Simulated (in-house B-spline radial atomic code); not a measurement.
# Lu²⁴⁺: ionisation energy by several methods

How far do functionals differ on the ionisation energy of Lu²⁴⁺? Each run solves Lu²⁴⁺ and then the next ion ([Kr] 4d10).

The numbers are computed with in-house B-spline radial atomic code version 1 (Dirac-Coulomb, several functionals; spherical all-electron atom at the radial basis limit), except any that are marked as measured or tabulated.

## Step 1: What is computed

| Item | Value |
| --- | --- |
| element | lutetium (Z = 71) |
| charge | +24 |
| electrons | 47 |
| configuration | [Kr] 4d10 4f1 |
| nucleus | Fermi, rms radius 5.370 fm |

Outer shells as boxes (Hund's rule):

[Kr] 4d10 4f1
```
[Kr] core
4d [↑↓][↑↓][↑↓][↑↓][↑↓]
4f [↑ ][  ][  ][  ][  ][  ][  ]
```

The boxes only draw the filling; these runs are spin-restricted and spherical.

## Step 2: OLYP, a GGA

Settings, as recorded:

```ini
Z = 71
electrons = 47.0
configuration = [Kr] 4d10 4f1
hamiltonian = dirac
method = optx,lyp
spin_polarised = False
nucleus = fermi
rms_radius = 5.37
mass_number = 175
atomic_mass = 174.940777211
speed_of_light = 137.035999084
```

Main fields of the result record, rounded:

```text
status: converged
scf [iteration, energy, orbital gradient]:
  - [1, -14287.2550673, 2.69]
  - [2, -14334.4584488, 1.03]
  - [3, -14340.9996122, 0.316]
  - [4, -14341.6971973, 0.103]
  - [5, -14341.7629952, 0.0387]
  - [6, -14341.7742733, 0.00178]
  - [7, -14341.774286, 2.56e-05]
  - [8, -14341.774286, 1.8e-07]
energy [hartree]: {"total": -14341.774286, "kinetic": 16010.439014, "nuclear": -34310.6613498, "coulomb": 4235.87579515, "xc": -277.427745342}
breit [hartree]: {"gaunt": 16.6274, "retardation": -1.758108, "frequency_dependence": -0.266795}
qed [hartree]: {"self_energy": 11.96668, "uehling": -2.145614, "wichmann_kroll": 0.07996488}
recoil [hartree]: 0.02847828
total_with_corrections [hartree]: -14317.2422749
orbitals [hartree, bohr; first row names the columns]:
  - ["name", "occ", "eps", "<r>", "<r^2>", "<1/r>", "r_max", "density_at_nucleus", "small_component", "breit_shift", "self_energy", "hyperfine_A/g_I (MHz)"]
  - ["1s1/2", 2.0, -2347.7802, 0.019326, 0.0005124, 82.169, 0.012135, 432910.0, 0.071102, 7.7981, 4.8084, 138830000.0]
  - ["2s1/2", 2.0, -422.68177, 0.081277, 0.0078682, 19.874, 0.069518, 60268.0, 0.015986, 1.0016, 0.68964, 18303000.0]
  - ["2p1/2", 2.0, -404.71674, 0.067434, 0.0056464, 19.848, 0.05194, 3342.1, 0.016059, 1.5704, 0.039451, 5833600.0]
  - ["2p3/2", 4.0, -363.6944, 0.07505, 0.0068567, 16.951, 0.058469, "-", 0.014621, 1.0937, 0.080992, 673410.0]
  - ["3s1/2", 2.0, -117.52163, 0.21169, 0.051335, 7.3081, 0.19593, 13449.0, 0.0052387, 0.22226, 0.15824, 4051200.0]
  - ["3p1/2", 2.0, -109.59726, 0.20153, 0.047276, 7.2228, 0.18383, 830.72, 0.0051793, 0.33099, 0.01373, 1282000.0]
  - ["3p3/2", 4.0, -100.79788, 0.21549, 0.05383, 6.4823, 0.19723, "-", 0.0047774, 0.23127, 0.021049, 148090.0]
  - ["3d3/2", 4.0, -87.357614, 0.18923, 0.042019, 6.3644, 0.15516, "-", 0.0046486, 0.18968, -0.001063, 75908.0]
  - ["3d5/2", 6.0, -85.439217, 0.19354, 0.043816, 6.1867, 0.15889, "-", 0.0045356, 0.1494, 0.0037835, 30071.0]
  - ["4s1/2", 2.0, -43.71761, 0.45462, 0.23261, 3.2396, 0.43597, 3681.3, 0.0019121, 0.060947, 0.043166, 1106800.0]
  - ["4p1/2", 2.0, -40.417465, 0.45621, 0.23586, 3.1528, 0.43466, 226.64, 0.0018432, 0.08679, 0.0036229, 340480.0]
  - ["4p3/2", 4.0, -38.086056, 0.48106, 0.26184, 2.9092, 0.45959, "-", 0.0017128, 0.060052, 0.0055754, 39626.0]
  - ["4d3/2", 4.0, -32.625642, 0.4816, 0.26575, 2.7579, 0.45052, "-", 0.0015733, 0.044697, -0.00017797, 18760.0]
  - ["4d5/2", 6.0, -32.153699, 0.48897, 0.2737, 2.7013, 0.45781, "-", 0.0015395, 0.034511, 0.0010064, 7447.5]
  - ["4f5/2", 0.42857, -25.452067, 0.47511, 0.25965, 2.4649, 0.39809, "-", 0.0012946, 0.018606, -0.00022104, 3415.2]
  - ["4f7/2", 0.57143, -25.340149, 0.4782, 0.26283, 2.4459, 0.40089, "-", 0.0012826, 0.013164, 0.0001751, 1855.4]
sum_r [bohr^k]: {"-1": 483.272, "1": 13.32585, "2": 5.849918}
density_at_nucleus [bohr^-3]: 1029413.0
radius_at_0.001 [bohr]: 1.353
radius_enclosing [bohr]: {"0.5": 0.2202, "0.9": 0.577, "0.99": 0.8359}
slater [hartree]:
  F0(4d3/2,4d3/2): 1.8638
  F2(4d3/2,4d3/2): 0.95219
  F0(4d3/2,4d5/2): 1.8494
  F2(4d3/2,4d5/2): 0.94554
  G2(4d3/2,4d5/2): 0.94226
  G4(4d3/2,4d5/2): 0.63892
  F0(4d3/2,4f5/2): 1.8704
  F2(4d3/2,4f5/2): 0.94142
  G1(4d3/2,4f5/2): 1.0298
  G3(4d3/2,4f5/2): 0.69044
  F0(4d3/2,4f7/2): 1.8647
  F2(4d3/2,4f7/2): 0.94069
  G3(4d3/2,4f7/2): 0.68951
  G5(4d3/2,4f7/2): 0.50071
  F0(4d5/2,4d5/2): 1.8355
  F2(4d5/2,4d5/2): 0.93967
  F4(4d5/2,4d5/2): 0.63708
  F0(4d5/2,4f5/2): 1.8553
  F2(4d5/2,4f5/2): 0.93158
  F4(4d5/2,4f5/2): 0.60695
  G1(4d5/2,4f5/2): 1.0059
  G3(4d5/2,4f5/2): 0.67701
  G5(4d5/2,4f5/2): 0.49247
  F0(4d5/2,4f7/2): 1.8497
  F2(4d5/2,4f7/2): 0.93105
  F4(4d5/2,4f7/2): 0.60731
  G1(4d5/2,4f7/2): 1.0102
  G3(4d5/2,4f7/2): 0.67971
  G5(4d5/2,4f7/2): 0.49441
  F0(4f5/2,4f5/2): 1.9046
  F2(4f5/2,4f5/2): 0.99978
  F4(4f5/2,4f5/2): 0.65017
  F0(4f5/2,4f7/2): 1.8984
  F2(4f5/2,4f7/2): 0.99737
  F4(4f5/2,4f7/2): 0.6488
  G2(4f5/2,4f7/2): 0.99265
  G4(4f5/2,4f7/2): 0.64586
  G6(4f5/2,4f7/2): 0.47191
  F0(4f7/2,4f7/2): 1.8923
  F2(4f7/2,4f7/2): 0.99507
  F4(4f7/2,4f7/2): 0.64751
  F6(4f7/2,4f7/2): 0.47314
ionisation_energy [hartree]: 26.2477266
ionisation_energy_with_corrections [hartree]: 26.2520438
```

Wall time 1 s (1 thread, shared host).

The run also solves the next ion with the same method; the record keeps the difference, ionisation_energy. radius_at_0.001 is where the density falls to 0.001 electrons per bohr³.

Radial density 4πr²n(r) and radial functions P(r) = rR(r):

```
r (bohr)      4πr²n    4d5/2   4f7/2
 0.00149      12.04   0.0000  0.0000
 0.00216      20.66   0.0001  0.0000
 0.00314      34.10   0.0003  0.0000
 0.00454      52.53   0.0008  0.0000
 0.00658      74.33   0.0024  0.0000
 0.00953      93.01   0.0067  0.0001
  0.0138      99.51   0.0181  0.0003
  0.0200      92.20   0.0471  0.0011
  0.0290      89.44   0.1153  0.0040
  0.0420      111.1   0.2575  0.0143
  0.0609      129.1   0.5068  0.0469
  0.0882      108.2   0.8222  0.1375
   0.128      106.3   0.9785  0.3512
   0.185      110.6   0.5791  0.7393
   0.268      56.89  -0.4944  1.2348
   0.388      53.40  -1.4955  1.5268
   0.563      38.89  -1.4389  1.2753
   0.815      6.139  -0.6220  0.6257
    1.18     0.1569  -0.1060  0.1482
    1.71  0.0003666  -0.0048  0.0114
```

On the record's full grid the radial density has clear maxima near r = 0.014, 0.061, 0.15, 0.47 bohr.

X-ray form factor of the spherical density:

```
sinθ/λ (1/Å)  f (electrons)
           0         47.000
         0.1         46.572
         0.2         45.326
         0.3         43.369
         0.4         40.861
         0.6         34.959
         0.8         29.067
           1         24.146
         1.4         17.965
         1.8         14.744
         2.5         10.570
           4          5.476
           6          3.649
```

## Step 3: AM05, a GGA

Settings: those of step 2 with these lines changed.

```diff
@@ -4,3 +4,3 @@
 hamiltonian = dirac
-method = optx,lyp
+method = am05
 spin_polarised = False
```

Main fields:

```text
status: converged
iterations: 8
energy [hartree]: {"total": -14328.500875, "kinetic": 15992.8847246, "nuclear": -34289.6743439, "coulomb": 4232.23352035, "xc": -263.944776141}
breit [hartree]: {"gaunt": 16.60611, "retardation": -1.75602, "frequency_dependence": -0.2663785}
qed [hartree]: {"self_energy": 11.95057, "uehling": -2.142442, "wichmann_kroll": 0.07986294}
recoil [hartree]: 0.02845365
total_with_corrections [hartree]: -14304.0007243
orbitals [hartree, bohr; first row names the columns]:
  - ["name", "occ", "eps", "<r>"]
  - ["1s1/2", 2.0, -2346.0326, 0.019334]
  - ["2s1/2", 2.0, -422.1531, 0.081322]
  - ["2p1/2", 2.0, -404.26546, 0.067459]
  - ["2p3/2", 4.0, -363.28657, 0.075076]
  - ["3s1/2", 2.0, -117.3073, 0.21191]
  - ["3p1/2", 2.0, -109.40388, 0.20171]
  - ["3p3/2", 4.0, -100.62354, 0.2157]
  - ["3d3/2", 4.0, -87.174329, 0.18942]
  - ["3d5/2", 6.0, -85.261081, 0.19373]
  - ["4s1/2", 2.0, -43.604843, 0.4551]
  - ["4p1/2", 2.0, -40.318555, 0.45664]
  - ["4p3/2", 4.0, -37.987468, 0.48172]
  - ["4d3/2", 4.0, -32.541283, 0.48222]
  - ["4d5/2", 6.0, -32.069903, 0.48965]
  - ["4f5/2", 0.42857, -25.388365, 0.4755]
  - ["4f7/2", 0.57143, -25.276821, 0.47858]
sum_r [bohr^k]: {"-1": 482.9763, "1": 13.34108, "2": 5.864854}
ionisation_energy [hartree]: 26.1837351
ionisation_energy_with_corrections [hartree]: 26.1880499
```

It took 1 s on 1 thread, shared host.

## Step 4: All methods side by side

| method | rung | total energy (hartree) | ΔSCF (eV) | with Breit, QED, recoil (eV) | −ε highest (eV) | corrected ΔSCF less tabulated (eV) |
| --- | --- | --- | --- | --- | --- | --- |
| OLYP | GGA | -14341.7743 | 714.24 | 714.35 | 689.54 (4f7/2) | +1.35 |
| AM05 | GGA | -14328.5009 | 712.50 | 712.61 | 687.82 (4f7/2) | -0.39 |

**Reading.** Against the tabulated ionisation energy, 713 ± 7 eV (tabulated theoretical; NIST Atomic Spectra Database), the best here is AM05 (-0.39 eV) and the worst OLYP (+1.35 eV, or 0.19 %). The table's own uncertainty is as large as these misses, so the order means little. Open shells are averaged (over orientations, and over spins where the run is restricted), while tables refer to the lowest levels. For the semilocal functionals minus the highest level recovers only 97 % of their own ΔSCF value, a mark of self-interaction.

Members of this set that are not shown: 2 used exact exchange with fractional occupations of an open shell, which is unsound here.

What each method cost (CPU seconds, one thread, shared host; runs marked * also made radial tables):

| method | CPU time | miss (eV) |
| --- | --- | --- |
| AM05* | 1 s | -0.39 |
| OLYP* | 1 s | +1.35 |
